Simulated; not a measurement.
# NiS: magnetic states, part 3 of 3

The task, for NiS: compare magnetic states; the runs are single point and relaxing cell and atoms.

DFT PBE, scalar-relativistic, plane waves, PAW.

## 6. Relaxing cell and atoms: no spin

input.yaml

```yaml
crystal:
  lattice:
    - [3.425, 0.0, 0.0]
    - [-1.7125, 2.966137008, 0.0]
    - [0.0, 0.0, 5.34]
  atoms:
    - { symbol: Ni, position: [0.0, 0.0, 0.0] }
    - { symbol: Ni, position: [0.0, 0.0, 0.5] }
    - { symbol: S, position: [0.3333333333, 0.6666666667, 0.25] }
    - { symbol: S, position: [0.6666666667, 0.3333333333, 0.75] }
scf:
  occupations: { method: gaussian, width: 0.02 }
output:
  forces: true
  stress: true
hamiltonian:
  xc: pbe
relax:
  f_tol: 0.01
  cell: { stress_tol: 0.02 }
kpoints:
  mp_grid: { grid: [16, 16, 10] }
```

Started as:

```bash
dft run input.yaml --threads 4 --pin off --max-ram 8192MiB --backend cpu --events-out ev --progress --plain --runs-dir out
```

Standard output:

```text
Warning: RAYON_NUM_THREADS=4 ignored (pool sized by the plan → 4); use --threads N
Engine: dft, x86_64-unknown-linux-gnu
Pseudopotentials: kind: paw
Pseudopotential: Ni, paw, valence charge 18, recommended cutoff 420 eV (normal), Ni.paw
Pseudopotential: S, paw, valence charge 6, recommended cutoff 420 eV (normal), S.paw
Functional definition: PBE
  parameter kappa = 0.804
  parameter beta = 0.06672455060314922
  exchange = pbe_x(kappa = kappa, mu = beta*pi^2/3)
  correlation = pbe_c(beta = beta)
Crystal: 4 atoms, lattice volume = 54.249 Å³
Basis set: ecut = 420 eV, 1085 PW (Γ), exchange–correlation on 48×48×72 points (8 copies of the dense FFT grid, shifted against one another)
Bands: 29, of which v1, the nominal top of the filled ones, is band 24 counted from 1 (23 counted from 0)
Symmetry: 24 space group operations
Space group: P63/mmc (ITA 194), of the structure as read, at distance tolerance 3.8e-5 Å
k-points: 180 of 2560
Non-local potential: Ni, projectors of the file, l = 0: 3, l = 1: 2, l = 2: 3, l = 3: 1
Non-local potential: S, projectors of the file, l = 0: 2, l = 1: 2, l = 2: 2
PAW form: soft (Blöchl's): semilocal exchange-correlation on the pseudo side does not see the compensation charge
PAW one-centre angular grid: Ni, 590 points (default); XC on 64 Gauss nodes
PAW one-centre angular grid: S, 110 points (default); XC on 64 Gauss nodes
Initial density: superposition of atomic densities (neutral atoms: chi_scale 0, normalization atom), corrected by the library's trained network
Initial wavefunctions: pseudopotential atomic-orbital guess
Functional: x = pbe(κ = 0.804, μ = 0.2195149727645171), c = pbe(β = 0.06672455060314922)
SCF iter   1: F=—  HF=-13484.643592 eV  |F-HF|=—  |Δ(HF+E_count)|=         —  Δρ=5.67e-3  dr2=5.28e-3  ethr=1.77e-3  ⟨swp⟩=5.5  Hψ=21399  notcnv=0
preconditioner: auto → Kerker (q_TF=auto, 2.673 Å⁻¹)  [metal: Δε(μ)=0.005 eV  Ē_g=7.933 eV  σ=0.020 eV  W_gap=0.15  n_scr=22 (ndim 8)  ℏωp=28.5 eV  f_vac=0.000  D(μ)=2.69/eV (n_scr^D=22)]
SCF iter   2: F=—  HF=-13484.642628 eV  |F-HF|=—  |Δ(HF+E_count)|=   9.64e-4  Δρ=2.28e-3  dr2=9.07e-4  ethr=1.10e-5  ⟨swp⟩=2.0  Hψ=11647  notcnv=0  defer=150
SCF iter   3: F=—  HF=-13484.642673 eV  |F-HF|=—  |Δ(HF+E_count)|=   4.51e-5  Δρ=5.62e-4  dr2=1.19e-4  ethr=1.89e-6  ⟨swp⟩=2.9  Hψ=8396  notcnv=0  defer=150
SCF iter   4: F=—  HF=-13484.642686 eV  |F-HF|=—  |Δ(HF+E_count)|=   1.29e-5  Δρ=1.85e-4  dr2=1.09e-5  ethr=2.48e-7  ⟨swp⟩=2.3  Hψ=7443  notcnv=0  defer=150
SCF iter   5: F=—  HF=-13484.642656 eV  |F-HF|=—  |Δ(HF+E_count)|=   2.95e-5  Δρ=6.27e-5  dr2=1.37e-6  ethr=2.28e-8  ⟨swp⟩=2.5  Hψ=9016  notcnv=0  defer=150
SCF iter   6: F=—  HF=-13484.642657 eV  |F-HF|=—  |Δ(HF+E_count)|=   3.67e-7  Δρ=1.65e-5  dr2=1.08e-7  ethr=2.84e-9  ⟨swp⟩=2.5  Hψ=7748  notcnv=0  defer=150
SCF iter   7: F=-13484.642657 eV  HF=-13484.642657 eV  |F-HF|=1.25e-8  |Δ(HF+E_count)|=   7.82e-8  Δρ=7.28e-6  dr2=1.87e-8  ethr=2.08e-10  ⟨swp⟩=4.0  Hψ=18804  notcnv=0
SCF 1 converged in 7 iterations: F = -13484.642657 eV  dr2 = 1.87e-8
relax step   1: F+E_penalty+E_count = -13484.64265686 eV  Δ(F+E_penalty+E_count) = +0.000e0 eV  max|allowed force component| = 1.573e-16 eV/Å  Δτ_max = 0.0000 Å  P = -1.782 GPa  Ω = 54.249 Å³  (7 SCF iters, dr2 threshold 1.00e-7 eV, accepted)
Crystal: 4 atoms, lattice volume = 53.896 Å³
Initial density: handed on by an earlier stage of this run
Initial wavefunctions: those handed on with the density
iter 1 solved again at ethr=6.54e-6 eV; its pass at ethr=3.10e-3 eV (dr2=3.14e-3 eV) is discarded
SCF iter   1: F=—  HF=-13484.658889 eV  |F-HF|=—  |Δ(HF+E_count)|=         —  Δρ=2.95e-3  dr2=3.17e-3  ethr=6.54e-6  ⟨swp⟩=2.0  Hψ=30802  notcnv=0
preconditioner: auto → Kerker (q_TF=auto, 2.676 Å⁻¹)  [metal: Δε(μ)=0.007 eV  Ē_g=7.967 eV  σ=0.020 eV  W_gap=0.21  n_scr=22 (ndim 8)  ℏωp=28.6 eV  f_vac=0.000  D(μ)=3.28/eV (n_scr^D=34)]
SCF iter   2: F=—  HF=-13484.658458 eV  |F-HF|=—  |Δ(HF+E_count)|=   4.32e-4  Δρ=1.41e-3  dr2=9.88e-4  ethr=6.54e-6  ⟨swp⟩=1.1  Hψ=5244  notcnv=0
SCF iter   3: F=—  HF=-13484.658252 eV  |F-HF|=—  |Δ(HF+E_count)|=   2.06e-4  Δρ=2.94e-4  dr2=6.71e-5  ethr=2.06e-6  ⟨swp⟩=2.2  Hψ=7346  notcnv=0
SCF iter   4: F=—  HF=-13484.658258 eV  |F-HF|=—  |Δ(HF+E_count)|=   6.27e-6  Δρ=1.77e-4  dr2=9.12e-6  ethr=1.40e-7  ⟨swp⟩=2.0  Hψ=6639  notcnv=0
SCF iter   5: F=—  HF=-13484.658257 eV  |F-HF|=—  |Δ(HF+E_count)|=   8.41e-7  Δρ=3.71e-5  dr2=7.84e-7  ethr=1.90e-8  ⟨swp⟩=2.3  Hψ=8030  notcnv=0
SCF iter   6: F=-13484.658258 eV  HF=-13484.658258 eV  |F-HF|=4.78e-8  |Δ(HF+E_count)|=   2.27e-7  Δρ=1.32e-5  dr2=7.97e-8  ethr=8.33e-10  ⟨swp⟩=4.0  Hψ=18883  notcnv=0
SCF 2 converged in 6 iterations: F = -13484.658258 eV  dr2 = 7.97e-8
relax step   2: F+E_penalty+E_count = -13484.65825769 eV  Δ(F+E_penalty+E_count) = -1.560e-2 eV  max|allowed force component| = 3.712e-16 eV/Å  Δτ_max = 0.0000 Å  P = -0.981 GPa  Ω = 53.896 Å³  energy of the carried Pulay correction = +9.109e-5 eV  (6 SCF iters, dr2 threshold 4.00e-7 eV, accepted)
Crystal: 4 atoms, lattice volume = 53.468 Å³
Basis set: ecut = 420 eV, 1037 PW (Γ), exchange–correlation on 48×48×72 points (8 copies of the dense FFT grid, shifted against one another)
iter 1 solved again at ethr=6.81e-6 eV; its pass at ethr=3.10e-3 eV (dr2=3.27e-3 eV) is discarded
SCF iter   1: F=—  HF=-13484.663140 eV  |F-HF|=—  |Δ(HF+E_count)|=         —  Δρ=2.84e-3  dr2=3.25e-3  ethr=6.81e-6  ⟨swp⟩=2.0  Hψ=31527  notcnv=0
preconditioner: auto → Kerker (q_TF=auto, 2.680 Å⁻¹)  [metal: Δε(μ)=0.006 eV  Ē_g=8.009 eV  σ=0.020 eV  W_gap=0.16  n_scr=22 (ndim 8)  ℏωp=28.7 eV  f_vac=0.000  D(μ)=3.64/eV (n_scr^D=34)]
SCF iter   2: F=—  HF=-13484.662697 eV  |F-HF|=—  |Δ(HF+E_count)|=   4.43e-4  Δρ=1.38e-3  dr2=1.06e-3  ethr=6.78e-6  ⟨swp⟩=1.1  Hψ=5242  notcnv=0
SCF iter   3: F=—  HF=-13484.662477 eV  |F-HF|=—  |Δ(HF+E_count)|=   2.20e-4  Δρ=2.68e-4  dr2=5.84e-5  ethr=2.21e-6  ⟨swp⟩=2.4  Hψ=7375  notcnv=0
SCF iter   4: F=—  HF=-13484.662511 eV  |F-HF|=—  |Δ(HF+E_count)|=   3.37e-5  Δρ=1.72e-4  dr2=8.92e-6  ethr=1.22e-7  ⟨swp⟩=2.0  Hψ=6752  notcnv=0
SCF iter   5: F=—  HF=-13484.662511 eV  |F-HF|=—  |Δ(HF+E_count)|=   3.09e-7  Δρ=4.20e-5  dr2=9.42e-7  ethr=1.86e-8  ⟨swp⟩=2.4  Hψ=8218  notcnv=0
SCF iter   6: F=-13484.662511 eV  HF=-13484.662511 eV  |F-HF|=5.78e-8  |Δ(HF+E_count)|=   2.37e-7  Δρ=1.35e-5  dr2=8.58e-8  ethr=8.33e-10  ⟨swp⟩=4.6  Hψ=19284  notcnv=0
SCF 3 converged in 6 iterations: F = -13484.662511 eV  dr2 = 8.58e-8
relax step   3: F+E_penalty+E_count = -13484.66251103 eV  Δ(F+E_penalty+E_count) = -4.253e-3 eV  max|allowed force component| = 2.625e-16 eV/Å  Δτ_max = 0.0000 Å  P = +0.065 GPa  Ω = 53.468 Å³  energy of the carried Pulay correction = +1.988e-4 eV  (6 SCF iters, dr2 threshold 4.00e-7 eV, accepted)
Crystal: 4 atoms, lattice volume = 53.500 Å³
iter 1 solved again at ethr=1.02e-7 eV; its pass at ethr=3.10e-3 eV (dr2=4.91e-5 eV) is discarded
SCF iter   1: F=—  HF=-13484.662589 eV  |F-HF|=—  |Δ(HF+E_count)|=         —  Δρ=4.11e-4  dr2=5.34e-5  ethr=1.02e-7  ⟨swp⟩=3.1  Hψ=28887  notcnv=0
preconditioner: auto → Kerker (q_TF=auto, 2.679 Å⁻¹)  [metal: Δε(μ)=0.008 eV  Ē_g=8.003 eV  σ=0.020 eV  W_gap=0.21  n_scr=22 (ndim 8)  ℏωp=28.7 eV  f_vac=0.000  D(μ)=3.45/eV (n_scr^D=34)]
SCF iter   2: F=—  HF=-13484.662617 eV  |F-HF|=—  |Δ(HF+E_count)|=   2.80e-5  Δρ=1.98e-4  dr2=1.74e-5  ethr=1.02e-7  ⟨swp⟩=1.0  Hψ=5220  notcnv=0
SCF iter   3: F=—  HF=-13484.662614 eV  |F-HF|=—  |Δ(HF+E_count)|=   3.75e-6  Δρ=3.51e-5  dr2=9.18e-7  ethr=3.62e-8  ⟨swp⟩=2.4  Hψ=7549  notcnv=0
iter 4 did not close the SCF: its close was put off for the readings that it lacked (scf_convergence_deferred on its scf_iter line)
SCF iter   4: F=-13484.662613 eV  HF=-13484.662613 eV  |F-HF|=8.55e-8  |Δ(HF+E_count)|=   1.42e-7  Δρ=2.02e-5  dr2=1.05e-7  ethr=1.91e-9  ⟨swp⟩=2.2  Hψ=7933  notcnv=0
iter 5 did not close the SCF: its close was put off for the readings that it lacked (scf_convergence_deferred on its scf_iter line)
SCF iter   5: F=-13484.662613 eV  HF=-13484.662613 eV  |F-HF|=3.61e-9  |Δ(HF+E_count)|=   1.89e-8  Δρ=4.50e-6  dr2=1.02e-8  ethr=2.20e-10  ⟨swp⟩=2.4  Hψ=8926  notcnv=0
SCF iter   6: F=-13484.662613 eV  HF=-13484.662613 eV  |F-HF|=3.91e-10  |Δ(HF+E_count)|=  1.82e-10  Δρ=1.41e-6  dr2=9.17e-10  ethr=2.12e-11  ⟨swp⟩=2.1  Hψ=16328  notcnv=0
SCF 4 converged in 6 iterations: F = -13484.662613 eV  dr2 = 9.17e-10
relax step   4: F+E_penalty+E_count = -13484.66261336 eV  Δ(F+E_penalty+E_count) = -1.023e-4 eV  max|allowed force component| = 9.252e-17 eV/Å  Δτ_max = 0.0000 Å  P = -0.015 GPa  Ω = 53.500 Å³  energy of the carried Pulay correction = +1.900e-4 eV  (6 SCF iters, dr2 threshold 2.04e-7 eV, accepted)
Crystal: 4 atoms, lattice volume = 53.495 Å³
iter 1 solved again at ethr=3.02e-10 eV; its pass at ethr=3.10e-3 eV (dr2=1.45e-7 eV) is discarded
SCF iter   1: F=—  HF=-13484.662579 eV  |F-HF|=—  |Δ(HF+E_count)|=         —  Δρ=1.85e-5  dr2=1.99e-7  ethr=3.02e-10  ⟨swp⟩=3.3  Hψ=28874  notcnv=0
preconditioner: auto → Kerker (q_TF=auto, 2.679 Å⁻¹)  [metal: Δε(μ)=0.008 eV  Ē_g=8.004 eV  σ=0.020 eV  W_gap=0.23  n_scr=22 (ndim 8)  ℏωp=28.7 eV  f_vac=0.000  D(μ)=3.48/eV (n_scr^D=34)]
SCF iter   2: F=—  HF=-13484.662615 eV  |F-HF|=—  |Δ(HF+E_count)|=   3.64e-5  Δρ=8.81e-6  dr2=5.79e-8  ethr=3.02e-10  ⟨swp⟩=2.0  Hψ=8064  notcnv=0
SCF iter   3: F=—  HF=-13484.662615 eV  |F-HF|=—  |Δ(HF+E_count)|=   1.15e-8  Δρ=2.71e-6  dr2=5.06e-9  ethr=1.21e-10  ⟨swp⟩=1.9  Hψ=7232  notcnv=0
iter 4 did not close the SCF: its close was put off for the readings that it lacked (scf_convergence_deferred on its scf_iter line)
SCF iter   4: F=-13484.662615 eV  HF=-13484.662615 eV  |F-HF|=2.36e-11  |Δ(HF+E_count)|=  6.91e-10  Δρ=1.17e-6  dr2=4.36e-10  ethr=1.05e-11  ⟨swp⟩=2.0  Hψ=6346  notcnv=0
iter 5 did not close the SCF: its close was put off for the readings that it lacked (scf_convergence_deferred on its scf_iter line)
SCF iter   5: F=-13484.662615 eV  HF=-13484.662615 eV  |F-HF|=2.36e-11  |Δ(HF+E_count)|=  3.64e-11  Δρ=3.73e-7  dr2=6.34e-11  ethr=1.00e-12  ⟨swp⟩=2.2  Hψ=8693  notcnv=0
SCF iter   6: F=-13484.662615 eV  HF=-13484.662615 eV  |F-HF|=3.64e-12  |Δ(HF+E_count)|=  5.46e-12  Δρ=1.18e-7  dr2=7.59e-12  ethr=1.00e-12  ⟨swp⟩=3.0  Hψ=16349  notcnv=0
SCF 5 converged in 6 iterations: F = -13484.662615 eV  dr2 = 7.59e-12
relax step   5: F+E_penalty+E_count = -13484.66261495 eV  Δ(F+E_penalty+E_count) = -1.587e-6 eV  max|allowed force component| = 7.633e-17 eV/Å  Δτ_max = 0.0000 Å  P = -0.001 GPa  Ω = 53.495 Å³  energy of the carried Pulay correction = +1.912e-4 eV  (6 SCF iters, dr2 threshold 1.05e-9 eV, accepted)
Initial wavefunctions: pseudopotential atomic-orbital guess (no wavefunctions were taken with the density)
iter 1 solved again at ethr=1.40e-7 eV; its pass at ethr=3.10e-3 eV (dr2=6.74e-5 eV) is discarded
SCF iter   1: F=—  HF=-13484.662220 eV  |F-HF|=—  |Δ(HF+E_count)|=         —  Δρ=1.68e-4  dr2=4.86e-7  ethr=1.40e-7  ⟨swp⟩=3.1  Hψ=35795  notcnv=0
SCF iter   2: F=—  HF=-13484.662335 eV  |F-HF|=—  |Δ(HF+E_count)|=   1.15e-4  Δρ=9.12e-5  dr2=4.64e-7  ethr=1.01e-9  ⟨swp⟩=2.0  Hψ=9435  notcnv=0
SCF iter   3: F=—  HF=-13484.662361 eV  |F-HF|=—  |Δ(HF+E_count)|=   2.64e-5  Δρ=1.30e-5  dr2=6.66e-9  ethr=9.68e-10  ⟨swp⟩=1.8  Hψ=5943  notcnv=0
SCF iter   4: F=—  HF=-13484.662362 eV  |F-HF|=—  |Δ(HF+E_count)|=   4.76e-7  Δρ=1.68e-6  dr2=4.19e-10  ethr=1.39e-11  ⟨swp⟩=2.0  Hψ=9548  notcnv=0
SCF iter   5: F=—  HF=-13484.662362 eV  |F-HF|=—  |Δ(HF+E_count)|=   2.20e-9  Δρ=7.30e-7  dr2=1.34e-10  ethr=1.00e-12  ⟨swp⟩=2.0  Hψ=9538  notcnv=0
SCF iter   6: F=-13484.662362 eV  HF=-13484.662362 eV  |F-HF|=1.27e-11  |Δ(HF+E_count)|=  6.49e-10  Δρ=1.07e-7  dr2=5.46e-12  ethr=1.00e-12  ⟨swp⟩=4.1  Hψ=24108  notcnv=0
SCF 6 converged in 6 iterations: F = -13484.662362 eV  dr2 = 5.46e-12
relax step   6: F+E_penalty+E_count = -13484.66236175 eV  Δ(F+E_penalty+E_count) = +2.532e-4 eV  max|allowed force component| = 8.327e-17 eV/Å  Δτ_max = 0.0000 Å  P = +0.004 GPa  Ω = 53.495 Å³  stress off target by 1.22e-2 GPa  SCF on the basis re-selected at this cell (its energy is not comparable with the rows above)  (6 SCF iters)
basis re-selected at this cell: Δ(F+E_penalty+E_count) = +2.532e-4 eV, ΔP = +0.006 GPa vs the last step (what re-selecting the basis moved, of the pressure what is left beyond the Pulay correction that the steps carried, after the strain that the cell walked since its last selection, with what the two solves' SCF thresholds leave and, on support functions, any second-order correction that the steps lacked; it is no measure of the basis error at this ecutwfc). This SCF's stress stands 1.22e-2 GPa from its target on what of the cell is left free (relax.cell.stress_tol is 2.00e-2 GPa) and its largest allowed force component is 8.33e-17 eV/Å (relax.f_tol is 1.00e-2 eV/Å): within both
SCF converged after 6 iterations
Free energy (F): -13484.662362 eV
Harris-Foulkes:  -13484.662362 eV  (|F-HF|=1.27e-11)
Internal energy: -13484.661666 eV  (E = F + TS)
E sigma→0 (E₀):  -13484.662014 eV
Entropy (-TS):   -0.000695 eV (-0.174 meV/atom)
Fermi energy:    13.270644 eV
--- Per-component energies (eV) ---
  E_band       = -684.663368
  E_kinetic    = 780.509009
  E_local      = -8969.677095  (includes V_loc(G=0)·N_el)
  E_nonlocal   = 1340.381152
  E_hartree    = 3817.060697
  E_xc         = -363.166133
  E_vxc        = -392.972202  (∫ρ·V_xc dr)
  E_paw        = -4469.220416  (= ΣΔE_a)
  E_vpaw       = -1077.026450  (= ΣTr[D̂ρ^β])
  E_aug_tail   = 0.000965  (compensation charges beyond the density's cutoff)
  E_ewald      = -5620.549845
  E_smearing   = -0.000695  (= −TS)
  E_closure    = -0.000000  (closes the sum)
  Σ components = -13484.662362   (vs F -13484.662362, Δ=0.00e0)
--- Forces (eV/Å), atoms counted from 1 ---
  atom   1  Ni    -0.00000000     0.00000000    -0.00000000
  atom   2  Ni     0.00000000     0.00000000    -0.00000000
  atom   3  S      0.00000000    -0.00000000    -0.00000000
  atom   4  S     -0.00000000     0.00000000     0.00000000
  max |Σ_I F_I| component: 1.85e-17 eV/Å
--- Stress (GPa, compression-positive) ---
        0.000163       0.000000      -0.000000
        0.000000       0.000163      -0.000000
       -0.000000      -0.000000       0.012187
  P = ⅓ Tr σ = 0.0042 GPa (0.042 kbar)
--- Relaxed structure (5 steps of the walk, 5 accepted, 1 SCFs on fresh bases) ---
  F+E_penalty+E_count = -13484.66236175 eV   max|allowed force component| = 8.327e-17 eV/Å   (the final SCF, on the basis selected at the relaxed cell)
  cell:  # Å, volume = 53.4952 Å³
    - [3.450214086705925, -8.131615386553802e-34, 2.904148352340645e-35]
    - [-1.7251070433529625, 2.987973047582257, -1.1469187991764812e-18]
    - [-4.5279276500434776e-35, -2.0648224849773857e-18, 5.189098504817742]
  atoms:
    - { symbol: Ni, position: [2.7460432713108625e-35, -5.410881614720892e-36, 1.4675335216281605e-39] }
    - { symbol: Ni, position: [2.407412430484045e-35, 0.0, 0.49999999999999994] }
    - { symbol: S, position: [0.3333333333333333, 0.6666666666666666, 0.24999999999999997] }
    - { symbol: S, position: [0.6666666666666666, 0.3333333333333333, 0.75] }
```

It took 15 s on 4 threads of Intel Xeon Platinum 8488C (Sapphire Rapids), shared host; peak memory 0.57 GiB.

Step by step:

| step | energy from step 1 (eV/cell) | largest force component (eV/Å) | pressure (GPa) | volume (Å³) |
| --- | --- | --- | --- | --- |
| 1 | 0.0000 | 0.0000 | -1.78 | 54.25 |
| 2 | -0.0156 | 0.0000 | -0.98 | 53.90 |
| 3 | -0.0199 | 0.0000 | 0.06 | 53.47 |
| 4 | -0.0200 | 0.0000 | -0.01 | 53.50 |
| 5 | -0.0200 | 0.0000 | 0.00 | 53.50 |
| 6 | -0.0197 | 0.0000 | 0.00 | 53.50 |

Step 1 is the start. Step 6 repeats the geometry before it on a plane-wave basis chosen anew for that cell, so its energy need not be comparable with the rows above.

|  | before | after | change |
| --- | --- | --- | --- |
| a (Å) | 3.425 | 3.450 | +0.7 % |
| b (Å) | 3.425 | 3.450 | +0.7 % |
| c (Å) | 5.340 | 5.189 | -2.8 % |
| volume (Å³/atom) | 13.56 | 13.37 | -1.4 % |
| shortest distance (Å) | 2.386 | 2.377 | -0.4 % |
| space group (0.01 Å) | P6_3/mmc | P6_3/mmc | same |

Forces and stress were held to the start's 24 operations: a distortion of lower symmetry was not tested.

## 7. Results

This closing draws on all 3 parts.

```
step  volume (Å³/atom)  pressure (GPa)  energy above the lowest (meV/atom)  gap on the mesh (eV)  moment (μB/cell)  largest site moment (μB)   time
   2             13.56            -1.6                                 4.8                  0.00              0.00                      0.20   45 s
   3             13.56            -1.8                                 4.9                   n/a              0.00                      0.00  2.4 s
   4             13.56            -1.8                                 4.9                  0.00              0.00                      0.00   57 s
   5             13.38             0.0                                 0.0                  0.00              0.00                      0.07   92 s
   6             13.37             0.0                                 0.0                   n/a              0.00                      0.00   15 s
```

| quantity | value |
| --- | --- |
| relaxed cell, step 5 | a = 3.451 Å, b = 3.451 Å, c = 5.189 Å, α = 90.00°, β = 90.00°, γ = 120.00° |

The starting moments died out in step 4. Measured lattice constant a of NiS: 3.4395 Å (293 K; quoted in “Phonons and Anisotropic Thermal Expansion Behaviour of NiX (X = S, Se, Te)”, 2019, arxiv:1902.08005). This calculation gives 3.451 Å (+0.3 %). A measured lattice constant c of NiS is 5.3514 Å (293 K; quoted in “Phonons and Anisotropic Thermal Expansion Behaviour of NiX (X = S, Se, Te)”, 2019, arxiv:1902.08005); the calculated 5.189 Å misses it by -3.0 %. 2 values of this kind are on record in papers (5.351 to 5.3514 Å); this one was drawn at random among those near their median. That is the cell relaxed with PBE, without thermal expansion or zero-point motion. The magnetic state reached may not be the lowest one.
